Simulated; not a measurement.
**BaTiO3: response to strain**

BaTiO3 is deformed so: zz strain of -2 %. What stress and forces result, by LAPW, PAW and all-electron datasets made for the crystal?

Program: an electronic-structure code. Level of theory: DFT PBEsol, scalar-relativistic. These are calculated values, not measurements.

## 1. The structure to begin with

It takes space group P4mm (No. 99, tetragonal). The conventional cell has a = 4.000 Å, b = 4.000 Å, c = 4.018 Å, α = 90.00°, β = 90.00°, γ = 90.00°. Around Ba (site symmetry 4mm) lie 12 O at 2.79 to 2.88 Å. Around Ti (site symmetry 4mm) lie 6 O at 1.87 to 2.15 Å. O (site symmetry 4mm) is surrounded by 2 Ti at 1.87 to 2.15 Å. Around O (site symmetry 2mm) lie 2 Ti at 2.00 Å and 4 Ba at 2.79 to 2.88 Å.

Coordinates:

```xyz
5
Lattice="3.9998 0.0000 0.0000 0.0000 3.9998 0.0000 0.0000 0.0000 4.0180" Properties=species:S:1:pos:R:3 pbc="T T T"
Ba    0.0000    0.0000    0.0000
Ti    1.9999    1.9999    1.9367
O     1.9999    1.9999    0.0643
O     1.9999    0.0000    2.0693
O     0.0000    1.9999    2.0693
```

Atoms are numbered in the order of the input: Ba1, Ti2, O3, O4, O5.

## 2. After the deformation

Space group P4mm before, P4mm after.

## 3. LAPW, all electrons

input.yaml

```yaml
crystal:
  lattice:
    - [3.9998, 0.0, 0.0]
    - [0.0, 3.9998, 0.0]
    - [0.0, 0.0, 3.93764]
  atoms:
    - { symbol: Ba, position: [0.0, 0.0, 0.0] }
    - { symbol: Ti, position: [0.5, 0.5, 0.482] }
    - { symbol: O, position: [0.5, 0.5, 0.016] }
    - { symbol: O, position: [0.5, 0.0, 0.515] }
    - { symbol: O, position: [0.0, 0.5, 0.515] }
kpoints:
  mp_grid: { grid: [7, 7, 7] }
  band_path:
    path:
      - [0.0, 0.0, 0.0]
      - [0.0, 0.5, 0.0]
      - [0.5, 0.5, 0.0]
      - [0.0, 0.0, 0.0]
      - [0.0, 0.0, 0.5]
      - [0.0, 0.5, 0.5]
      - [0.5, 0.5, 0.5]
      - [0.0, 0.0, 0.5]
      - [0.0, 0.5, 0.0]
    npoints: 5
scf:
  occupations: { method: fermi_dirac, width: 0.08 }
hamiltonian:
  xc: pbesol
  pseudopotentials: { kind: all_electron, lapw: { basis_error: 0.001 } }
output:
  forces: true
  stress: true
  eigenvalues: true
```

Started as:

```sh
dft run input.yaml --threads 2 --pin off --max-ram 8192MiB --backend cpu --events-out ev --progress --plain --runs-dir out
```

Output, shortened:

```text
LAPW: plane waves up to 10.985 Å⁻¹, error target 1.0e-3 eV per atom; small_component_spin mean_spin; O in spheres of 0.855 Å, 8 of its electrons in bands, Dirac shells []; Ti in spheres of 0.980 Å, 20 of its electrons in bands, Dirac shells []; Ba in spheres of 1.082 Å, 28 of its [...]
Pseudopotentials: kind: all_electron
Pseudopotential: Ba, LAPW, valence charge 28, Koelling and Harmon's equation, gaussian nucleus
Pseudopotential: Ti, LAPW, valence charge 20, Koelling and Harmon's equation, gaussian nucleus
Pseudopotential: O, LAPW, valence charge 8, Koelling and Harmon's equation, gaussian nucleus
Functional definition: PBEsol
[...]
Crystal: 5 atoms, lattice volume = 62.996 Å³
Basis set: ecut = 459.72142189332317 eV, 1365 PW (Γ), exchange–correlation at level 2
Bands: 44, of which v1, the nominal top of the filled ones, is band 36 counted from 1 (35 counted from 0)
Symmetry: 8 space group operations
Space group: P4mm (ITA 99), of the structure as read, at distance tolerance 4.0e-5 Å
k-points: 40 of 343 (time reversal used)
[...]
SCF iter   1: F=—  HF=-250632.636573 eV  |F-HF|=—  |Δ(HF+E_count)|=         —  Δρ=1.40e-1  dr2=1.45e1  ethr=2.02e-2  ⟨swp⟩=2.0  Hψ=11629  notcnv=0
[...]
the basis was enlarged: its passes take 115.8 KiB over the memory plan, 2 of 2 planned eigensolver slots
[...]
SCF iter  10: F=-250626.750976 eV  HF=-250626.750976 eV  |F-HF|=8.31e-8  |Δ(HF+E_count)|=   1.24e-6  Δρ=8.41e-6  dr2=4.70e-8  ethr=3.05e-9  ⟨swp⟩=3.0  Hψ=5528  notcnv=0
[...]
NSCF: frozen V_eff on 41 k-points
SCF converged after 10 iterations
Free energy (F): -250626.750976 eV
[...]
E sigma→0 (E₀):  -250626.750975 eV
Entropy (-TS):   -0.000001 eV (-0.000 meV/atom)
Fermi energy:    13.395324 eV
[...]
--- Forces (eV/Å), atoms counted from 1 ---
  atom   1  Ba    -0.00000000     0.00000000    -0.08197361
  atom   2  Ti     0.00000000     0.00000000     0.33025817
  atom   3  O     -0.00000000    -0.00000000     0.04004853
  atom   4  O     -0.00000000     0.00000000    -0.14413611
  atom   5  O     -0.00000000    -0.00000000    -0.14413611
[...]
--- Stress (GPa, compression-positive) ---
       -1.993322       0.000000       0.000000
        0.000000      -1.993322       0.000000
        0.000000       0.000000       3.955389
  P = ⅓ Tr σ = -0.0104 GPa (-0.104 kbar)
--- Band table (eV; the first three rows and the last of 40) ---
[...]
```

It took 84 s on 2 threads of Arm Neoverse V1, shared host; peak memory 0.59 GiB.

Read from it: pressure -0.01 GPa; gap 1.84 eV, indirect from A to Γ; largest force 0.330 eV/Å.

## 4. PAW with frozen cores

input.yaml

```yaml
crystal:
  lattice:
    - [3.9998, 0.0, 0.0]
    - [0.0, 3.9998, 0.0]
    - [0.0, 0.0, 3.93764]
  atoms:
    - { symbol: Ba, position: [0.0, 0.0, 0.0] }
    - { symbol: Ti, position: [0.5, 0.5, 0.482] }
    - { symbol: O, position: [0.5, 0.5, 0.016] }
    - { symbol: O, position: [0.5, 0.0, 0.515] }
    - { symbol: O, position: [0.0, 0.5, 0.515] }
kpoints:
  mp_grid: { grid: [7, 7, 7] }
scf:
  occupations: { method: fermi_dirac, width: 0.08 }
hamiltonian:
  xc: pbesol
  pseudopotentials: { kind: paw }
output:
  forces: true
  stress: true
  eigenvalues: true
  efg: { contact_densities: true }
  write_density: true
  write_potential: true
  elf: true
  volumetric_format: npy
```

Started as:

```sh
dft run input.yaml --threads 2 --pin off --max-ram 8192MiB --backend cpu --events-out ev --progress --plain --runs-dir out
```

Output:

```text
Ba: output.efg is read without spin–orbit coupling, which moves field gradients at and beside such atoms by some per cent and up to a factor of two; PAW files take it under magnetization.noncollinear and magnetization.spin_orbit
Engine: dft
Pseudopotentials: kind: paw
Pseudopotential: Ba, paw, valence charge 10, recommended cutoff 420 eV (normal)
Pseudopotential: Ti, paw, valence charge 12, recommended cutoff 420 eV (normal)
Pseudopotential: O, paw, valence charge 6, recommended cutoff 420 eV (normal)
[... 1 set-up line as earlier in the session ...]
  exchange = pbesol_x
  correlation = pbesol_c
Crystal: 5 atoms, lattice volume = 62.996 Å³
Basis set: ecut = 420 eV, 1229 PW (Γ), exchange–correlation on 54×54×54 points (8 copies of the dense FFT grid, shifted against one another)
Bands: 25, of which v1, the nominal top of the filled ones, is band 20 counted from 1 (19 counted from 0)
[... 2 set-up lines as earlier in the session ...]
k-points: 40 of 343 (time reversal used)
Non-local potential: Ba, projectors of the file, l = 0: 3, l = 1: 2, l = 2: 2, l = 3: 2
Non-local potential: Ti, projectors of the file, l = 0: 3, l = 1: 2, l = 2: 3, l = 3: 1
Non-local potential: O, projectors of the file, l = 0: 2, l = 1: 2, l = 2: 1
PAW form: soft (Blöchl's): semilocal exchange-correlation on the pseudo side does not see the compensation charge
PAW frozen core: Ba, regenerated for the run's functional, and the local potential with it (the file was generated under x = pbe(κ = 0.804, μ = 0.2195149727645171), c = pbe(β = 0.06672455060314922))
PAW frozen core: Ti, regenerated for the run's functional, and the local potential with it (the file was generated under x = pbe(κ = 0.804, μ = 0.2195149727645171), c = pbe(β = 0.06672455060314922))
PAW frozen core: O, regenerated for the run's functional, and the local potential with it (the file was generated under x = pbe(κ = 0.804, μ = 0.2195149727645171), c = pbe(β = 0.06672455060314922))
PAW one-centre angular grid: Ba, 194 points (default); XC on 64 Gauss nodes
PAW one-centre angular grid: Ti, 590 points (default); XC on 64 Gauss nodes
PAW one-centre angular grid: O, 110 points (default); XC on 64 Gauss nodes
Initial density: superposition of atomic densities (neutral atoms: chi_scale 0, normalization atom), corrected by the library's trained network
Initial wavefunctions: pseudopotential atomic-orbital guess
Functional: x = pbesol(κ = 0.804, μ = 0.12345679012345678), c = pbesol(β = 0.046)
SCF iter   1: F=—  HF=-10027.484263 eV  |F-HF|=—  |Δ(HF+E_count)|=         —  Δρ=1.71e-2  dr2=1.58e-1  ethr=1.77e-3  ⟨swp⟩=5.9  Hψ=4947  notcnv=0
preconditioner: auto → Resta (q_TF=auto, 2.529 Å⁻¹)  ε∞=5.9  [insulator: Δε(μ)=1.746 eV  Ē_g=12.012 eV  σ=0.080 eV  W_gap=1.00  n_scr=18 (ndim 8)  ℏωp=26.5 eV  f_vac=0.000  D(μ)=0.00/eV (n_scr^D=0)  ε∞_Penn≈5.9]
SCF iter   2: F=—  HF=-10027.451957 eV  |F-HF|=—  |Δ(HF+E_count)|=   3.23e-2  Δρ=4.42e-3  dr2=1.47e-2  ethr=3.94e-4  ⟨swp⟩=2.4  Hψ=1890  notcnv=0  defer=12
SCF iter   3: F=—  HF=-10027.450188 eV  |F-HF|=—  |Δ(HF+E_count)|=   1.77e-3  Δρ=1.47e-3  dr2=1.65e-3  ethr=3.66e-5  ⟨swp⟩=2.4  Hψ=1488  notcnv=0  defer=12
SCF iter   4: F=—  HF=-10027.449978 eV  |F-HF|=—  |Δ(HF+E_count)|=   2.10e-4  Δρ=1.53e-4  dr2=1.59e-5  ethr=4.12e-6  ⟨swp⟩=1.8  Hψ=1117  notcnv=0  defer=12
SCF iter   5: F=—  HF=-10027.449701 eV  |F-HF|=—  |Δ(HF+E_count)|=   2.77e-4  Δρ=2.87e-5  dr2=5.74e-7  ethr=3.97e-8  ⟨swp⟩=2.0  Hψ=1738  notcnv=0  defer=12
SCF iter   6: F=-10027.449701 eV  HF=-10027.449701 eV  |F-HF|=6.05e-9  |Δ(HF+E_count)|=   4.33e-8  Δρ=7.87e-6  dr2=2.73e-8  ethr=2.50e-10  ⟨swp⟩=11.2  Hψ=8238  notcnv=0
SCF 1 converged in 6 iterations: F = -10027.449701 eV  dr2 = 2.73e-8
  Residual-converged pass: ⟨swp⟩=1.0  Hψ=1161  notcnv=0  max |occ|·‖R‖ = 7.1e-9 eV (tolerance 1.0e-8 eV)  dr2=2.73e-8  dr2_onsite=1.99e-9  max |Δocc| = 2.2e-13
SCF converged after 6 iterations
Free energy (F): -10027.449701 eV
Harris-Foulkes:  -10027.449701 eV  (|F-HF|=6.05e-9)
Internal energy: -10027.449700 eV  (E = F + TS)
E sigma→0 (E₀):  -10027.449700 eV
Entropy (-TS):   -0.000001 eV (-0.000 meV/atom)
Fermi energy:    11.408863 eV
--- Per-component energies (eV) ---
  E_band       = -133.266193
  E_kinetic    = 969.255529
  E_local      = -2076.035796  (includes V_loc(G=0)·N_el)
  E_nonlocal   = 207.150543
  E_hartree    = 809.946051
  E_xc         = -486.658635
  E_vxc        = -543.642138  (∫ρ·V_xc dr)
  E_paw        = -6617.000112  (= ΣΔE_a)
  E_vpaw       = -309.894684  (= ΣTr[D̂ρ^β])
  E_aug_tail   = 0.007409  (compensation charges beyond the density's cutoff)
  E_ewald      = -2834.511372
  E_core_change = 0.396681  (= ΣΔE_core)
  E_smearing   = -0.000001  (= −TS)
  E_closure    = -0.000000  (closes the sum)
  Σ components = -10027.449701   (vs F -10027.449701, Δ=0.00e0)
--- Forces (eV/Å), atoms counted from 1 ---
  atom   1  Ba    -0.00000000     0.00000000    -0.08242027
  atom   2  Ti     0.00000000     0.00000000     0.33844745
  atom   3  O      0.00000000     0.00000000     0.03292718
  atom   4  O     -0.00000000    -0.00000000    -0.14445108
  atom   5  O     -0.00000000    -0.00000000    -0.14445108
  max |Σ_I F_I| component: 5.22e-5 eV/Å
--- Stress (GPa, compression-positive) ---
       -2.006188       0.000000       0.000000
        0.000000      -2.006188       0.000000
        0.000000       0.000000       3.966149
  P = ⅓ Tr σ = -0.0154 GPa (-0.154 kbar)
--- PAW observables at the nuclei: V_zz in 10²¹ V/m², potentials from the cell's mean, atoms counted from 1 ---
  atom   1  Ba V_zz =    -0.683914   η = 0.0000   by run symmetry: allowed
            electrostatic potential = -9628.385949 V   contact ρ = 2062633.670824 e/Å³
  atom   2  Ti V_zz =    -1.916198   η = 0.0000   by run symmetry: allowed
            electrostatic potential = -2530.413015 V   contact ρ = 56645.048159 e/Å³
  atom   3  O  V_zz =    +0.779957   η = 0.0000   by run symmetry: allowed
            electrostatic potential = -627.698203 V   contact ρ = 2144.098243 e/Å³
  atom   4  O  V_zz =    +2.733698   η = 0.2647   by run symmetry: allowed
            electrostatic potential = -627.846445 V   contact ρ = 2143.768348 e/Å³
  atom   5  O  V_zz =    +2.733698   η = 0.2647   by run symmetry: allowed
            electrostatic potential = -627.846445 V   contact ρ = 2143.768348 e/Å³
--- Band table (eV; the first three rows and the last of 40) ---
  k-point 0: bands = ["-45.6774", "-22.0920", "-22.0200", "-22.0200", "-14.1409", "-6.4205", "-5.7642", "-5.6231", "0.6305", "0.6305", "0.7105", "8.1316", "8.1316", "8.1740", "9.0714", "9.0714", "9.2868", "10.1801", "10.1801", "10.1816", "12.2730", "12.6136", "12.6136", "14.6133", "14.8888"]
  k-point 1: bands = ["-45.6771", "-22.1047", "-22.0195", "-22.0195", "-14.1139", "-6.3921", "-5.7829", "-5.6155", "0.6668", "0.6668", "0.7914", "7.7725", "8.0703", "8.0703", "8.8359", "8.8359", "9.1008", "9.7566", "10.0937", "10.0937", "12.3017", "12.9762", "12.9762", "14.6120", "15.3759"]
  k-point 2: bands = ["-45.6767", "-22.1331", "-22.0183", "-22.0183", "-14.0521", "-6.4430", "-5.6932", "-5.5984", "0.7512", "0.7512", "0.9710", "6.9145", "7.8679", "7.8679", "8.4783", "8.4783", "8.7339", "9.0517", "9.9146", "9.9146", "12.3679", "13.7007", "13.7007", "14.6121", "16.2135"]
  k-point 39: bands = ["-45.6745", "-22.1492", "-22.0649", "-22.0648", "-13.8530", "-5.6307", "-5.4610", "-5.4153", "-0.0758", "-0.0417", "0.0677", "5.9899", "6.5895", "6.7860", "7.7993", "7.9597", "8.1721", "10.2413", "10.2417", "10.3365", "14.6462", "14.7537", "14.7586", "17.1845", "17.4961"]
```

Run time: 7.5 s. Hardware: 2 threads of Arm Neoverse V1, shared host; peak memory 0.48 GiB.

Result: pressure -0.02 GPa; gap on the k mesh 1.94 eV (an odd mesh misses the zone boundary); largest force 0.338 eV/Å; Vzz Ba1 -0.68 (η = 0.00), Ti2 -1.92 (η = 0.00), O3 0.78 (η = 0.00), O4 2.73 (η = 0.26) (10²¹ V/m²).

Density in a lattice plane of the grid's cell (edges 4.00 and 3.94 Å, at 0.500 of the third edge), which holds Ti and O.

Ten even steps from '0' (0.04 e/Å³) to '9' (9.96 e/Å³):
```
000000001245654210000000
000000000123332100000000
000000000011111000000000
000000000000000000000000
000000000000000000000000
000000000000000000000000
221100000012221000000112
543210001235653210001234
764210001468986410001246
765310012579997521001356
654210002579997520001245
332100001357875310000123
110000000134443100000001
000000000011111000000000
000000000000000000000000
000000000001110000000000
000000000112221100000000
000000001234543210000000
000000001246764210000000
000000001356765310000000
```
Columns run along the first of these edges and rows up along the second, over one cell in 24 and 20 even steps from the bottom left corner. Atoms in the plane (fractional): Ti at (0.50, 0.48), O at (0.50, 0.02), O at (0.00, 0.52).

ELF in the same plane.

Ten even steps from ' ' (0.00) to '@' (0.84):
```
        ..::++%%@@@@%%##**##%%@@@@%%++::..      
          ..==##%%@@@@@@@@@@@@@@%%##==..        
......    ..::==##%%@@@@@@@@@@%%##==::..    ....
====--::..  ..::--++****##****++--::..  ..::--==
%%####++--..    ..................    ..--++####
@@@@@@%%**--..    ..::::--::::..    ..--**%%@@@@
@@@@@@@@%%++::....--++######++--....::++%%@@@@@@
##%%@@@@%%**::..==**##########**==..::**%%@@@@%%
--++##@@@@**::::++##**==::==**##++::::**@@@@##++
::==##@@%%**::--**##==..  ..==##**--::**%%@@##==
**##%%@@%%**::--**##++..  ..++##**--::**%%@@%%##
@@@@@@@@%%++..::++####++==++####++::..++%%@@@@@@
@@@@@@%%**--....--++**######**++--....--**%%@@@@
%%%%%%**==::..  ..::--======--::..  ..::==**%%%%
**++==--::........::::::--::::::........::--==++
::::....  ..::--++**##########**++--::..  ....::
          ..--**%%@@@@@@@@@@@@@@%%**--..        
        ..::++%%@@@@@@%%##%%@@@@@@%%++::..      
        ..--**%%@@@@%%++--++%%@@@@%%**--..      
        ..--**%%@@@@##==::==##@@@@%%**--..      
```
Columns run along the first of these edges and rows up along the second, over one cell in 24 and 20 even steps from the bottom left corner. Atoms in the plane (fractional): Ti at (0.50, 0.48), O at (0.50, 0.02), O at (0.00, 0.52).

Both are smooth fields of the valence electrons: close to the nuclei they are not physical.

Outside the cores ELF peaks at 0.84 in the shell around O, 0.7 Å from O; 0.83 beside O, off the lines to its neighbours, 0.6 Å from O.

[end of part 1 of 2]
